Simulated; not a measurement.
# Ti2H (Pn-3m): scan of the energy under strain, by script

What does a strain cost in Ti2H (Pn-3m)? Wanted for Ti2H (Pn-3m): a scan of the energy under strain.

Program: an electronic-structure code, driven from Python. Level of theory: DFT PBEsol+D3(BJ), plane waves, PAW. These are calculated values, not measurements.

## Step 1: The structure

It takes space group Pn-3m (No. 224, cubic). Conventional cell: a = 4.229 Å, b = 4.229 Å, c = 4.229 Å, α = 90.00°, β = 90.00°, γ = 90.00°. Ti (site symmetry -3m) is surrounded by 2 H at 1.83 Å. H (site symmetry -43m) is surrounded by 4 Ti at 1.83 Å.

The script holds or builds the structure itself.

## Step 2: The code

File strain_ti2h.py:

```python
import dft as az
import numpy as np
from tabulate import tabulate

OCCUPATIONS = 'cold'
SMEARING_WIDTH = 0.02
CUTOFF_EV = 530
VDW = 'D3(BJ)'
KMESH = (8, 8, 8)

vectors0 = np.array([
    [4.229199, 0.0, 0.0],
    [0.0, 4.229199, 0.0],
    [0.0, 0.0, 4.229199],
])
sites = [
    ('Ti', (0.25, 0.75, 0.25)),
    ('Ti', (0.75, 0.25, 0.25)),
    ('Ti', (0.25, 0.25, 0.75)),
    ('Ti', (0.75, 0.75, 0.75)),
    ('H', (0.0, 0.0, 0.0)),
    ('H', (0.5, 0.5, 0.5)),
]


def build(cell):
    crystal = az.Crystal(lattice=az.Lattice.of(cell))
    for symbol, position in sites:
        crystal = crystal.atom(symbol, position)
    return crystal

values = np.linspace(-0.02, 0.02, 7)
energies = []
for d in values:
    strain = np.diag([0, 0, d])
    cell = vectors0 @ (np.eye(3) + strain)
    calculation = (
        build(cell).calculation()
        .occupations(OCCUPATIONS, width=SMEARING_WIDTH)
        .basis(CUTOFF_EV)
        .functional(az.Functional.PBESOL, dispersion=VDW)
        .kpoints(*KMESH)
        .stress()
    )
    r = calculation.run(threads=1).report
    energies.append(r['free_energy_ev'] / len(sites))
    s = r['stress_gpa']
    print(f'd = {d:+.4f}  stress xx yy zz xy (GPa, compression positive): {s[0][0]:8.3f} {s[1][1]:8.3f} {s[2][2]:8.3f} {s[0][1]:8.3f}')
energies = np.array(energies)

print(tabulate(zip(values, 1000 * (energies - energies.min())), headers=['strain', 'dE (meV/atom)'], floatfmt='.3f'))
curvature = 2 * np.polyfit(values, energies, 3)[1]
volume = abs(np.linalg.det(vectors0)) / len(sites)
print(f'd2E/dd2 over the volume: {curvature / volume * 160.21766:.1f} GPa')
```

## Step 3: Launch

Command:

```
$ python strain_ti2h.py
```

What it wrote:

```text
d = -0.0200  stress xx yy zz xy (GPa, compression positive):   -7.084   -7.084   -6.751    0.000
d = -0.0133  stress xx yy zz xy (GPa, compression positive):   -7.877   -7.877   -7.387    0.000
d = -0.0067  stress xx yy zz xy (GPa, compression positive):   -8.481   -8.481   -8.279    0.000
d = +0.0000  stress xx yy zz xy (GPa, compression positive):   -9.086   -9.086   -9.086   -0.000
d = +0.0067  stress xx yy zz xy (GPa, compression positive):   -9.688   -9.688   -9.924    0.000
d = +0.0133  stress xx yy zz xy (GPa, compression positive):  -10.254  -10.254  -10.797    0.000
d = +0.0200  stress xx yy zz xy (GPa, compression positive):  -10.833  -10.833  -11.522    0.000
  strain    dE (meV/atom)
--------  ---------------
  -0.020            0.000
  -0.013            3.695
  -0.007            7.806
   0.000           12.364
   0.007           17.346
   0.013           22.783
   0.020           28.644
d2E/dd2 over the volume: 124.7 GPa
```

Wall time 62 s (1 thread of Arm Neoverse V2, shared host); peak memory 0.53 GiB.

## Step 4: Run by run

The 7 runs, in the order started:

```tsv
run	strain	energy from run 1 (meV/atom)	pressure (GPa)	SCF cycles	CPU time (s)
1	-0.020	0.00	-6.97	7	9.3
2	-0.013	3.70	-7.71	7	9.4
3	-0.007	7.81	-8.41	6	8.7
4	0.000	12.36	-9.09	7	4.5
5	0.007	17.35	-9.77	7	9.6
6	0.013	22.78	-10.43	7	10
7	0.020	28.64	-11.06	7	9.8
```

Energies are free energies F = E - TS of the smeared occupations. 

## Step 5: What came out

| quantity | value |
| --- | --- |
| curvature under the strain | 124.7 GPa |
| runs compared | 7 |
| range of energy | 28.64 meV/atom |
| lowest point, strain | -0.020 |

**Reading.** Against the unstrained cell the energy per atom changes by -12.36 meV at one end of the scan and +16.28 meV at the other, and its second derivative over the volume is 124.7 GPa. The lowest row is an end of the scan, as the cell stands under stress. Notes:
- The curvature belongs to this strain pattern and to the cell's stress; it equals a single elastic constant only for simple patterns.
- In a metal a curvature from energy changes of a few meV or less hangs on mesh and smearing, in size and even in sign.
- At these settings the cell as given stands under about -9 GPa, so it isn't at this functional's equilibrium volume.
- This cell is a computed structure, which may not be the phase found in nature.
- The ions keep their fractional positions (clamped ions).
